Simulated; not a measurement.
**C₃H₈AlGaS: a spread of methods and bases**

How do the results and run time of C₃H₈AlGaS respond when the settings are drawn wide?

The runs use an electronic-structure code, Gaussian basis; the settings change from run to run.

## Step 1: The geometry

The geometry comes from an earlier relaxation with PBE0-D4 in a triple-zeta def2 set; it is a stationary point, not always the lowest conformer.

SMILES `C/[C]([GaH2])=C\[S][AlH2]`, 14 atoms, charge 0, spin multiplicity 1.

Atoms are counted from 1 here; the program's logs count them from 0.

Bond lengths: C1–C2 1.498 Å, C1–H7 1.094 Å, C1–H8 1.094 Å, C1–H9 1.109 Å, C2–Ga3 1.953 Å, C2–C4 1.345 Å, Ga3–H10 1.568 Å, Ga3–H11 1.570 Å, C4–S5 1.766 Å, C4–H12 1.087 Å, S5–Al6 2.203 Å, Al6–H13 1.580 Å, Al6–H14 1.582 Å. Angles: C2–C1–H7 112.2°, C2–C1–H8 111.8°, C2–C1–H9 112.6°, H7–C1–H8 106.1°, H7–C1–H9 109.3°, H8–C1–H9 104.3°, C1–C2–Ga3 121.5°, C1–C2–C4 123.7°, Ga3–C2–C4 114.8°, C2–Ga3–H10 117.0°, C2–Ga3–H11 120.4°, H10–Ga3–H11 122.6°, C2–C4–S5 127.8°, C2–C4–H12 119.7°, S5–C4–H12 112.4°, C4–S5–Al6 95.6°, S5–Al6–H13 118.4°, S5–Al6–H14 117.6° and more.

## Step 2: PBE0/6-31G*

Set apart from the defaults: atoms shaken by 0.15 Å, a point charge of 2.00 e beside it.

in.yaml reads:

```yaml
crystal:
  periodic: [false, false, false]
  atoms:
    - {symbol: C, position_ang: [-0.711790, -0.686055, 0.489875]}
    - {symbol: C, position_ang: [0.517236, -0.479762, 0.088531]}
    - {symbol: Ga, position_ang: [2.014448, -1.552559, 0.282912]}
    - {symbol: C, position_ang: [0.601726, 0.537612, -1.058228]}
    - {symbol: S, position_ang: [-0.716949, 1.637370, -1.706639]}
    - {symbol: Al, position_ang: [-1.353487, 2.069811, 0.049408]}
    - {symbol: H, position_ang: [-0.689043, -0.139706, 1.584849]}
    - {symbol: H, position_ang: [-0.895890, -1.850149, 0.287374]}
    - {symbol: H, position_ang: [-1.415889, -0.413780, -0.181400]}
    - {symbol: H, position_ang: [3.616683, -1.181764, -0.406149]}
    - {symbol: H, position_ang: [1.978707, -2.767693, 1.047285]}
    - {symbol: H, position_ang: [1.658381, 0.561055, -1.830044]}
    - {symbol: H, position_ang: [-0.633181, 2.227549, 1.321039]}
    - {symbol: H, position_ang: [-3.156819, 2.224089, 0.166701]}
basis:
  gaussian: {orbitals: "6-31G*", point_charges: [{charge: 2.00, position_ang: [7.194, -0.747, -0.136]}]}
hamiltonian: {xc: {name: PBE0}}
output: {forces: true}
```

Command:

```bash
> dft run in.yaml --threads 2 --pin off --events-out ev --progress --plain --max-ram 22528MiB --backend cpu
```

The program printed, cut to the lines that bear on the results:

```text
Functional definition: PBE0
  name "PBE0"
  cite "Adamo & Barone, J. Chem. Phys. 110, 6158 (1999) doi:10.1063/1.478522"
  cite "Perdew, Burke & Ernzerhof, Phys. Rev. Lett. 77, 3865 (1996) doi:10.1103/PhysRevLett.77.3865"
  parent pbe
[...]
1332 factors; integrals over basis functions are off by at most 9.7e-4 eV
[...]
mean field -73020.54470675 eV, -2683.4555228702 hartree, gradient 5.2e-5 eV, S^2 0.000000; 0 other end points of the search recorded, 0 dependent functions left out
[...]
reference -73020.54475574 eV, -2683.4555246705 hartree; 43, 43 occupied and 91, 91 virtual orbitals, 1332 factors
Total energy: -73020.54475574 eV, -2683.4555246705 hartree
Atom 0 at    -0.711790    -0.686055     0.489875 Å, force    -4.600236    -4.091304     6.821586 eV/Å
Atom 1 at     0.517236    -0.479762     0.088531 Å, force     7.384869     6.370479    -9.163283 eV/Å
Atom 2 at     2.014448    -1.552559     0.282912 Å, force     1.934166     1.399390    -1.396412 eV/Å
Atom 3 at     0.601726     0.537612    -1.058228 Å, force     3.288290    -2.232602     0.280263 eV/Å
Atom 4 at    -0.716949     1.637370    -1.706639 Å, force     3.700714    -2.821675    -5.758782 eV/Å
Atom 5 at    -1.353487     2.069811     0.049408 Å, force    -6.147146     1.640898     5.113462 eV/Å
Atom 6 at    -0.689043    -0.139706     1.584849 Å, force    -1.620915    -2.178147    -1.990850 eV/Å
Atom 7 at    -0.895890    -1.850149     0.287374 Å, force    -0.089717     1.785064     2.137097 eV/Å
Atom 8 at    -1.415889    -0.413780    -0.181400 Å, force    -2.950074     2.083123    -1.874319 eV/Å
Atom 9 at     3.616683    -1.181764    -0.406149 Å, force    -0.752950    -0.036601     0.500410 eV/Å
Atom 10 at     1.978707    -2.767693     1.047285 Å, force     0.171001    -2.119476     1.279497 eV/Å
Atom 11 at     1.658381     0.561055    -1.830044 Å, force    -3.192592     0.108445     2.728400 eV/Å
Atom 12 at    -0.633181     2.227549     1.321039 Å, force     1.368737     0.195821     1.575471 eV/Å
Atom 13 at    -3.156819     2.224089     0.166701 Å, force     1.982882    -0.033339    -0.211428 eV/Å
Dipole moment:    -0.821124     0.068524     0.027815 e Å
```

It took 5 s on 2 threads of AMD EPYC 7R13, shared host; peak memory 0.45 GiB.

Largest force 13.382 eV/Å, dipole 3.96 D.

## Step 3: RPA/cc-pVTZ

Options: correlated electrons set to all, high accuracy.

in.yaml reads:

```yaml
crystal:
  periodic: [false, false, false]
  atoms:
    - {symbol: C, position_ang: [-0.841817, -0.756666, 0.394967]}
    - {symbol: C, position_ang: [0.488258, -0.463756, -0.228152]}
    - {symbol: Ga, position_ang: [2.069308, -1.529662, 0.195256]}
    - {symbol: C, position_ang: [0.695799, 0.526529, -1.114596]}
    - {symbol: S, position_ang: [-0.485923, 1.670512, -1.757151]}
    - {symbol: Al, position_ang: [-1.547849, 1.973254, 0.149044]}
    - {symbol: H, position_ang: [-0.878708, -0.464379, 1.448137]}
    - {symbol: H, position_ang: [-1.076395, -1.824665, 0.367813]}
    - {symbol: H, position_ang: [-1.681773, -0.277926, -0.147654]}
    - {symbol: H, position_ang: [3.409032, -1.129573, -0.514153]}
    - {symbol: H, position_ang: [1.970109, -2.732203, 1.199762]}
    - {symbol: H, position_ang: [1.682548, 0.663311, -1.549054]}
    - {symbol: H, position_ang: [-0.693020, 2.128859, 1.468380]}
    - {symbol: H, position_ang: [-3.109559, 2.216375, 0.087381]}
basis:
  gaussian: {orbitals: cc-pVTZ}
hamiltonian: {xc: {name: HF}}
correlation: {method: rpa, electrons: all}
accuracy: high
```

Command:

```bash
> dft run in.yaml --threads 2 --pin off --events-out ev --progress --plain --max-ram 22528MiB --backend cuda --devices 0, --max-vram 18GiB
```

The program printed:

```text
Functional definition: HF
  name "HF"
  cite "Fock, Z. Phys. 61, 126 (1930) doi:10.1007/BF01340294"
  parent pbe
  exchange = exact_x
  correlation = 0
5613 factors; integrals over basis functions are off by at most 1.6e-8 eV
mean field evaluation 1: about -72950.8469 eV, gradient 3.3e1 eV
mean field evaluation 2: about -72951.2207 eV, gradient 3.3e1 eV
mean field evaluation 4: about -72954.8235 eV, gradient 5.2e0 eV
mean field evaluation 8: about -72954.9303 eV, gradient 3.3e-1 eV
mean field evaluation 16: about -72954.9313 eV, gradient 7.4e-7 eV
mean field -72954.93130545 eV, -2681.0442748469 hartree, gradient 3.0e-8 eV, S^2 0.000000; 0 other end points of the search recorded, 0 dependent functions left out
reference -72954.93130545 eV, -2681.0442748469 hartree; 43, 43 occupied and 270, 270 virtual orbitals, 5613 factors
Total energy: -72992.11190549 eV, -2682.4106366964 hartree
```

It took 13 s on 1 × H100 (card shared with other runs) with 2 threads of AMD EPYC 7R13, shared host; peak host memory 3.1 GiB.

## Step 4: RPA/def2-TZVP

Set apart from the defaults: correlated electrons set to all, high accuracy.

Changes to in.yaml since step 3:

```diff
@@ -18,4 +18,4 @@
 basis:
-  gaussian: {orbitals: cc-pVTZ}
-hamiltonian: {xc: {name: HF}}
+  gaussian: {orbitals: def2-TZVP}
+hamiltonian: {xc: {name: HSE06}}
 correlation: {method: rpa, electrons: all}
```

Command:

```bash
> dft run in.yaml --threads 2 --pin off --events-out ev --progress --plain --max-ram 22528MiB --backend cpu
```

The program printed, cut to the lines that bear on the results:

```text
Functional definition: HSE06
  name "HSE06"
  cite "Heyd, Scuseria & Ernzerhof, J. Chem. Phys. 118, 8207 (2003) doi:10.1063/1.1564060"
  cite "Krukau, Vydrov, Izmaylov & Scuseria, J. Chem. Phys. 125, 224106 (2006) doi:10.1063/1.2404663"
  cite "Heyd & Scuseria, J. Chem. Phys. 120, 7274 (2004) doi:10.1063/1.1668634"
  cite "Ernzerhof & Perdew, J. Chem. Phys. 109, 3313 (1998) doi:10.1063/1.476928"
  cite "Perdew, Burke & Ernzerhof, Phys. Rev. Lett. 77, 3865 (1996) doi:10.1103/PhysRevLett.77.3865"
  parent pbe
[...]
  # The whole range is PBE's own exchange, as in plane waves. The composition of these papers is wPBEh.
[...]
4813 factors; integrals over basis functions are off by at most 3.1e-8 eV
154 factors; integrals over basis functions are off by at most 1.1e-9 eV
[...]
mean field -73034.63732220 eV, -2683.9734169357 hartree, gradient 3.7e-8 eV, S^2 0.000000; 0 other end points of the search recorded, 0 dependent functions left out
reference -72952.42279667 eV, -2680.9520888493 hartree; 43, 43 occupied and 220, 220 virtual orbitals, 4813 factors
Total energy: -73008.12022103 eV, -2682.9989314416 hartree
```

It took 1.7 min on 2 threads of AMD EPYC 7R13, shared host; peak memory 3.4 GiB.

## Step 5: SVWN5/x2c-TZVPPall

This run has coordinates scaled by 1.05, relativity set to none.

in.yaml reads:

```yaml
crystal:
  periodic: [false, false, false]
  atoms:
    - {symbol: C, position_ang: [-0.883907, -0.794499, 0.414716]}
    - {symbol: C, position_ang: [0.512671, -0.486943, -0.239559]}
    - {symbol: Ga, position_ang: [2.172773, -1.606146, 0.205019]}
    - {symbol: C, position_ang: [0.730589, 0.552856, -1.170326]}
    - {symbol: S, position_ang: [-0.510219, 1.754037, -1.845009]}
    - {symbol: Al, position_ang: [-1.625242, 2.071916, 0.156496]}
    - {symbol: H, position_ang: [-0.922644, -0.487598, 1.520544]}
    - {symbol: H, position_ang: [-1.130215, -1.915898, 0.386204]}
    - {symbol: H, position_ang: [-1.765861, -0.291822, -0.155037]}
    - {symbol: H, position_ang: [3.579484, -1.186051, -0.539860]}
    - {symbol: H, position_ang: [2.068614, -2.868813, 1.259750]}
    - {symbol: H, position_ang: [1.766675, 0.696477, -1.626506]}
    - {symbol: H, position_ang: [-0.727671, 2.235302, 1.541799]}
    - {symbol: H, position_ang: [-3.265037, 2.327193, 0.091750]}
basis:
  gaussian: {orbitals: x2c-TZVPPall}
hamiltonian: {xc: {name: SVWN5}, pseudopotentials: {relativity: none}}
output: {forces: true}
```

Command:

```bash
> dft run in.yaml --threads 2 --pin off --events-out ev --progress --plain --max-ram 22528MiB --backend cuda --devices 0, --max-vram 18GiB
```

The program printed, cut to the lines that bear on the results:

```text
Functional definition: SVWN5
  name "SVWN5"
  cite "Dirac, Proc. Camb. Phil. Soc. 26, 376 (1930) doi:10.1017/S0305004100016108"
  cite "Slater, Phys. Rev. 81, 385 (1951) doi:10.1103/PhysRev.81.385"
  cite "Vosko, Wilk & Nusair, Can. J. Phys. 58, 1200 (1980) doi:10.1139/p80-159"
[...]
1933 factors; their error is unknown
[...]
mean field -72649.12940311 eV, -2669.8062622157 hartree, gradient 2.3e-5 eV, S^2 0.000000; 0 other end points of the search recorded, 0 dependent functions left out
[...]
reference -72649.12945729 eV, -2669.8062642070 hartree; 43, 43 occupied and 294, 294 virtual orbitals, 1933 factors
WARN: the results are in doubt because the basis set is contracted for relativity, which is off
Total energy: -72649.12945729 eV, -2669.8062642070 hartree
Atom 0 at    -0.883907    -0.794499     0.414716 Å, force     0.621067     0.146433    -0.261463 eV/Å
[...]
Atom 4 at    -0.510219     1.754037    -1.845009 Å, force     0.631772    -1.095078     1.698885 eV/Å
Atom 5 at    -1.625242     2.071916     0.156496 Å, force     0.267170    -0.177893    -0.329330 eV/Å
Atom 6 at    -0.922644    -0.487598     1.520544 Å, force     0.090414    -0.289588    -1.260420 eV/Å
Atom 7 at    -1.130215    -1.915898     0.386204 Å, force     0.347414     1.243301     0.003551 eV/Å
Atom 8 at    -1.765861    -0.291822    -0.155037 Å, force     0.977962    -0.372202     0.529228 eV/Å
Atom 9 at     3.579484    -1.186051    -0.539860 Å, force    -1.102641    -0.310428     0.571331 eV/Å
Atom 10 at     2.068614    -2.868813     1.259750 Å, force     0.069846     0.994139    -0.824081 eV/Å
Atom 11 at     1.766675     0.696477    -1.626506 Å, force    -1.199410    -0.172668     0.521218 eV/Å
Atom 12 at    -0.727671     2.235302     1.541799 Å, force    -0.407018    -0.128528    -0.687898 eV/Å
Atom 13 at    -3.265037     2.327193     0.091750 Å, force     0.797810    -0.130974    -0.010467 eV/Å
Dipole moment:    -0.062622    -0.186801     0.209052 e Å
In doubt: the basis set is contracted for relativity, which is off
```

Wall time 3.7 s (1 × H100 (card shared with other runs) with 2 threads of AMD EPYC 7R13, shared host); peak host memory 0.87 GiB.

Largest force 2.118 eV/Å, dipole 1.38 D. The log holds a warning on this run.

## Step 6: PBEsol/def2-SVP

Set apart from the defaults: charge +1, multiplicity 2, atoms shaken by 0.15 Å, a grid of angular degree 23.

in.yaml reads:

```yaml
crystal:
  periodic: [false, false, false]
  atoms:
    - {symbol: C, position_ang: [-0.705025, -0.632824, 0.307271]}
    - {symbol: C, position_ang: [0.498618, -0.601866, -0.170150]}
    - {symbol: Ga, position_ang: [1.960715, -1.685508, 0.238261]}
    - {symbol: C, position_ang: [0.718291, 0.271294, -1.020493]}
    - {symbol: S, position_ang: [-0.626785, 1.715752, -1.525410]}
    - {symbol: Al, position_ang: [-1.316047, 2.051521, 0.227533]}
    - {symbol: H, position_ang: [-0.750134, -0.477172, 1.600063]}
    - {symbol: H, position_ang: [-1.344738, -2.005777, 0.482305]}
    - {symbol: H, position_ang: [-1.655304, -0.345024, -0.378516]}
    - {symbol: H, position_ang: [3.346562, -1.218007, -0.640355]}
    - {symbol: H, position_ang: [1.816193, -2.826825, 1.231898]}
    - {symbol: H, position_ang: [1.942120, 0.589099, -1.840809]}
    - {symbol: H, position_ang: [-0.784944, 2.130130, 1.619904]}
    - {symbol: H, position_ang: [-3.035501, 2.024228, -0.225526]}
basis:
  gaussian: {orbitals: def2-SVP, final_grid: {core_spheres: 8, valence_spheres: 7, degree: 23}}
total_charge: 1
magnetization: {spin_polarized: true, initial_magnetization: 1}
hamiltonian: {xc: {name: PBEsol}}
```

Command:

```bash
> dft run in.yaml --threads 2 --pin off --events-out ev --progress --plain --max-ram 22528MiB --backend cpu
```

The program printed:

```text
Functional definition: PBEsol
  name "PBEsol"
  cite "Perdew et al., Phys. Rev. Lett. 100, 136406 (2008) doi:10.1103/PhysRevLett.100.136406"
  cite "Perdew, Burke & Ernzerhof, Phys. Rev. Lett. 77, 3865 (1996) doi:10.1103/PhysRevLett.77.3865"
  parent pbesol
  exchange = pbesol_x
  correlation = pbesol_c
1691 factors; their error is unknown
mean field evaluation 1: about -72885.2970 eV, gradient 7.7e1 eV
mean field evaluation 2: about -72532.3899 eV, gradient 1.9e2 eV
mean field evaluation 4: about -72903.9995 eV, gradient 4.0e1 eV
mean field evaluation 8: about -72917.1376 eV, gradient 1.9e0 eV
mean field evaluation 16: about -72917.0816 eV, gradient 2.4e-2 eV
mean field evaluation 32: about -72915.5503 eV, gradient 7.1e0 eV
mean field -72917.08163255 eV, -2679.6533250233 hartree, gradient 2.8e-5 eV, S^2 0.753529; 5 other end points of the search recorded, 0 dependent functions left out
reference -72917.08168865 eV, -2679.6533270848 hartree; 43, 42 occupied and 107, 108 virtual orbitals, 1691 factors
Total energy: -72917.08168865 eV, -2679.6533270848 hartree
```

Run time: 6.5 s. Hardware: 2 threads of AMD EPYC 7R13, shared host; peak memory 0.33 GiB.

⟨S²⟩ 0.754.

(Part 1 of 2 ends here.)
